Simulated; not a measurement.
# SnSb: stress in a strained cell

SnSb is deformed so: zz strain of +1 %. What stress and forces result, by LAPW, PAW and all-electron datasets made for the crystal?

Method: DFT LDA, scalar-relativistic.

### 1 The system as given

The structure is trigonal, space group R-3m (No. 166). Conventional cell: a = 4.307 Å, b = 4.307 Å, c = 10.721 Å, α = 90.00°, β = 90.00°, γ = 120.00°. Sn (site symmetry -3m) has 6 Sb at 3.06 Å as nearest neighbours. Sb (site symmetry -3m) is surrounded by 6 Sn at 3.06 Å.

Structure file:

```
Sn Sb
1.0
     2.15341    1.24327    3.57375
    -2.15341    1.24327    3.57375
     0.00000   -2.48655    3.57375
Sn Sb
1 1
Direct
  0.00000 0.00000 0.00000
  0.50000 0.50000 0.50000
```

Atoms are numbered in the order of the input: Sn1, Sb2.

### 2 The deformed structure

Space group R-3m before, R-3m after.

### 3 All-electron LAPW

Input file input.yaml:

```yaml
crystal:
  lattice:
    - [2.153413929, 1.2432741116, 3.6094850583]
    - [-2.153413929, 1.2432741116, 3.6094850583]
    - [0.0, -2.4865482231, 3.6094850583]
  atoms:
    - { symbol: Sn, position: [0.0, 0.0, 0.0] }
    - { symbol: Sb, position: [0.5, 0.5, 0.5] }
kpoints:
  mp_grid: { grid: [12, 12, 12] }
  band_path:
    path:
      - [0.0, 0.0, 0.0]
      - [0.5, 0.5, 0.5]
      - [0.7542377879, 0.2457622121, 0.5]
      - [0.5, -0.2457622121, 0.2457622121]
      - [0.5, 0.0, 0.0]
      - [0.0, 0.0, 0.0]
      - [0.3728811061, -0.3728811061, 0.0]
      - [0.6271188939, 0.0, 0.3728811061]
      - [0.5, 0.0, 0.5]
    npoints: 5
scf:
  occupations: { method: fermi_dirac, width: 0.05 }
hamiltonian:
  xc: lda
  pseudopotentials: { kind: all_electron, lapw: { basis_error: 0.0005 } }
output:
  forces: true
  stress: true
  eigenvalues: true
```

On the command line:

```bash
dft run input.yaml --threads 1 --pin off --max-ram 3072MiB --backend cpu --events-out ev --progress --plain --runs-dir out
```

The program printed, shortened:

```text
LAPW: plane waves up to 7.564 Å⁻¹, error target 5.0e-4 eV per atom; small_component_spin mean_spin; Sn in spheres of 1.542 Å, 22 of its electrons in bands, Dirac shells []; Sb in spheres of 1.531 Å, 23 of its electrons in bands, Dirac shells []
[...]
Pseudopotentials: kind: all_electron
Pseudopotential: Sn, LAPW, valence charge 22, Koelling and Harmon's equation, gaussian nucleus
Pseudopotential: Sb, LAPW, valence charge 23, Koelling and Harmon's equation, gaussian nucleus
Functional definition: SPW92
[...]
Crystal: 2 atoms, lattice volume = 57.982 Å³
Basis set: ecut = 217.9648979238943 eV, 423 PW (Γ), exchange–correlation at level 2
Bands: 27, of which v1, the nominal top of the filled ones, is band 23 counted from 1 (22 counted from 0)
Symmetry: 12 space group operations
Space group: R-3m (ITA 166), of the structure as read, at distance tolerance 3.9e-5 Å
k-points: 189 of 1728
[...]
SCF iter   1: F=—  HF=-344164.670574 eV  |F-HF|=—  |Δ(HF+E_count)|=         —  Δρ=1.04e-2  dr2=7.52e-2  ethr=1.66e-4  ⟨swp⟩=3.0  Hψ=33866  notcnv=0
[...]
SCF iter   9: F=-344164.638492 eV  HF=-344164.638492 eV  |F-HF|=1.09e-8  |Δ(HF+E_count)|=   6.78e-8  Δρ=6.96e-6  dr2=4.74e-8  ethr=8.28e-10  ⟨swp⟩=2.0  Hψ=15390  notcnv=0
[...]
NSCF: frozen V_eff on 41 k-points
SCF converged after 9 iterations
Free energy (F): -344164.638492 eV
[...]
E sigma→0 (E₀):  -344164.633986 eV
Entropy (-TS):   -0.009012 eV (-4.506 meV/atom)
Fermi energy:    12.404863 eV
[...]
--- Forces (eV/Å), atoms counted from 1 ---
  atom   1  Sn     0.00000000     0.00000000     0.00000000
  atom   2  Sb     0.00000000     0.00000000     0.00000000
[...]
--- Stress (GPa, compression-positive) ---
       -2.617019      -0.000000       0.000000
        0.000000      -2.617019      -0.000000
        0.000000      -0.000000      -3.352642
  P = ⅓ Tr σ = -2.8622 GPa (-28.622 kbar)
--- Band table (eV; the first three rows and the last of 189) ---
[...]
```

It took 65 s on 1 thread of Arm Neoverse V2, shared host; peak memory 0.78 GiB.

Result: pressure -2.86 GPa; no gap.

### 4 Frozen-core PAW

Input file input.yaml:

```yaml
crystal:
  lattice:
    - [2.153413929, 1.2432741116, 3.6094850583]
    - [-2.153413929, 1.2432741116, 3.6094850583]
    - [0.0, -2.4865482231, 3.6094850583]
  atoms:
    - { symbol: Sn, position: [0.0, 0.0, 0.0] }
    - { symbol: Sb, position: [0.5, 0.5, 0.5] }
kpoints:
  mp_grid: { grid: [12, 12, 12] }
scf:
  occupations: { method: fermi_dirac, width: 0.05 }
hamiltonian:
  xc: lda
  pseudopotentials: { kind: paw }
output:
  forces: true
  stress: true
  eigenvalues: true
  efg: { contact_densities: true }
```

On the command line:

```bash
dft run input.yaml --threads 1 --pin off --max-ram 3072MiB --backend cpu --events-out ev --progress --plain --runs-dir out
```

The program printed, shortened:

```text
Sn, Sb: output.efg is read without spin–orbit coupling, which moves field gradients at and beside such atoms by some per cent and up to a factor of two; PAW files take it under magnetization.noncollinear and magnetization.spin_orbit
[...]
Pseudopotentials: kind: paw
Pseudopotential: Sn, paw, valence charge 14, recommended cutoff 420 eV (normal)
Pseudopotential: Sb, paw, valence charge 15, recommended cutoff 420 eV (normal)
[... 1 set-up line as earlier in the session ...]
[...]
Crystal: 2 atoms, lattice volume = 57.982 Å³
Basis set: ecut = 420 eV, 1135 PW (Γ)
Bands: 19, of which v1, the nominal top of the filled ones, is band 15 counted from 1 (14 counted from 0)
[... 2 set-up lines as earlier in the session ...]
k-points: 189 of 1728
[...]
  atom   1  Sn     0.00000000     0.00000000     0.00000000
  atom   2  Sb     0.00000000     0.00000000     0.00000000
[...]
--- Stress (GPa, compression-positive) ---
       -2.638759      -0.000000       0.000000
       -0.000000      -2.638759      -0.000000
        0.000000      -0.000000      -3.374475
  P = ⅓ Tr σ = -2.8840 GPa (-28.840 kbar)
--- PAW observables at the nuclei: V_zz in 10²¹ V/m², potentials from the cell's mean, atoms counted from 1 ---
  atom   1  Sn V_zz =    -0.148160   η = 0.0000   by run symmetry: allowed
            electrostatic potential = -8173.199391 V   contact ρ = 1231490.678805 e/Å³
  atom   2  Sb V_zz =    +0.778849   η = 0.0000   by run symmetry: allowed
            electrostatic potential = -8410.000894 V   contact ρ = 1344764.867509 e/Å³
--- Band table (eV; the first three rows and the last of 189) ---
  k-point 0: bands = ["-19.0329", "-19.0329", "-19.0206", "-19.0182", "-19.0182", "-11.6843", "-11.6843", "-11.6721", "-11.6721", "-11.6719", "-2.0734", "6.9730", "8.6507", "8.9630", "8.9630", "14.0964", "14.0964", "14.1985", "14.9455"]
[...]
```

Wall time 12 s (1 thread of Arm Neoverse V2, shared host); peak memory 0.49 GiB.

In short: pressure -2.88 GPa; no gap; Vzz Sn1 -0.15 (η = 0.00), Sb2 0.78 (η = 0.00) (10²¹ V/m²).

### 5 All-electron PAW on datasets made for the crystal

input.yaml: that of step 4 with these lines changed.

```diff
@@ -14,3 +14,3 @@
   xc: lda
-  pseudopotentials: { kind: paw }
+  pseudopotentials: { kind: all_electron, datasets: crystal }
 output:
```

On the command line:

```bash
dft run input.yaml --threads 1 --pin off --max-ram 3072MiB --backend cpu --events-out ev --progress --plain --runs-dir out
```

The program printed, shortened:

```text
[...]
Sn, Sb: output.efg is read without spin–orbit coupling, which moves field gradients at and beside such atoms by some per cent and up to a factor of two; PAW files take it under magnetization.noncollinear and magnetization.spin_orbit
[...]
[... 1 set-up line as earlier in the session ...]
Pseudopotential: Sn, paw, valence charge 14, recommended cutoff 240 eV (normal), Koelling and Harmon's equation, gaussian nucleus
Pseudopotential: Sb, paw, valence charge 15, recommended cutoff 240 eV (normal), Koelling and Harmon's equation, gaussian nucleus
[... 1 set-up line as earlier in the session ...]
[...]
Crystal: 2 atoms, lattice volume = 57.982 Å³
Basis set: ecut = 240 eV, 531 PW (Γ)
Bands: 19, of which v1, the nominal top of the filled ones, is band 15 counted from 1 (14 counted from 0)
[... 2 set-up lines as earlier in the session ...]
[...]
  atom   1  Sn    -0.00000000     0.00000000     0.00000000
  atom   2  Sb    -0.00000000     0.00000000     0.00000000
[...]
--- Stress (GPa, compression-positive) ---
       -2.617365      -0.000000       0.000000
       -0.000000      -2.617365      -0.000000
        0.000000      -0.000000      -3.353053
  P = ⅓ Tr σ = -2.8626 GPa (-28.626 kbar)
--- PAW observables at the nuclei: V_zz in 10²¹ V/m², potentials from the cell's mean, atoms counted from 1 ---
  atom   1  Sn V_zz =    -0.159522   η = 0.0000   by run symmetry: allowed
            electrostatic potential = -8169.179328 V   contact ρ = 1231373.302454 e/Å³
  atom   2  Sb V_zz =    +0.772340   η = 0.0000   by run symmetry: allowed
            electrostatic potential = -8405.905459 V   contact ρ = 1344617.230226 e/Å³
--- Band table (eV; the first three rows and the last of 189) ---
  k-point 0: bands = ["-16.2549", "-16.2549", "-16.2421", "-16.2400", "-16.2400", "-8.9133", "-8.9133", "-8.9006", "-8.9006", "-8.9005", "0.6836", "9.7325", "11.4068", "11.7191", "11.7191", "16.8515", "16.8515"]
[...]
```

Wall time 25 s (1 thread of Arm Neoverse V2, shared host); peak memory 0.7 GiB.

In short: pressure -2.86 GPa; no gap; Vzz Sn1 -0.16 (η = 0.00), Sb2 0.77 (η = 0.00) (10²¹ V/m²).

### 6 Side by side

Stress (GPa, compression positive):

```csv
method,xx,yy,zz,yz,xz,xy
LAPW,-2.62,-2.62,-3.35,0.00,0.00,0.00
PAW,-2.64,-2.64,-3.37,0.00,0.00,0.00
crystal datasets,-2.62,-2.62,-3.35,0.00,0.00,0.00
```

```
          method  pressure (GPa)  Vzz Sn1 (10²¹ V/m²)  Vzz Sb2 (10²¹ V/m²)  SCF cycles, all passes
            LAPW           -2.86                    –                    –                       9
             PAW           -2.88                -0.15                 0.78                       6
crystal datasets           -2.86                -0.16                 0.77                       8
```

### 7 What came out

```
                                 quantity                                              value
                                 pressure  LAPW -2.86, PAW -2.88, crystal datasets -2.86 GPa
largest shear or deviatoric stress (LAPW)                                           0.49 GPa
```

In words: The largest part of the stress beyond the pressure is 0.49 GPa in size, in the zz component; the atoms are carried along and not relaxed. No run of the undeformed cell stands beside it, so the pressure holds what the given cell had before the change. PAW: stress within 0.02 GPa of LAPW. Crystal datasets: stress within 0.01 GPa of LAPW. Spin-orbit coupling is left out, though the cell holds Sb; in elements this heavy it can shift bands and gaps by tenths of an eV.
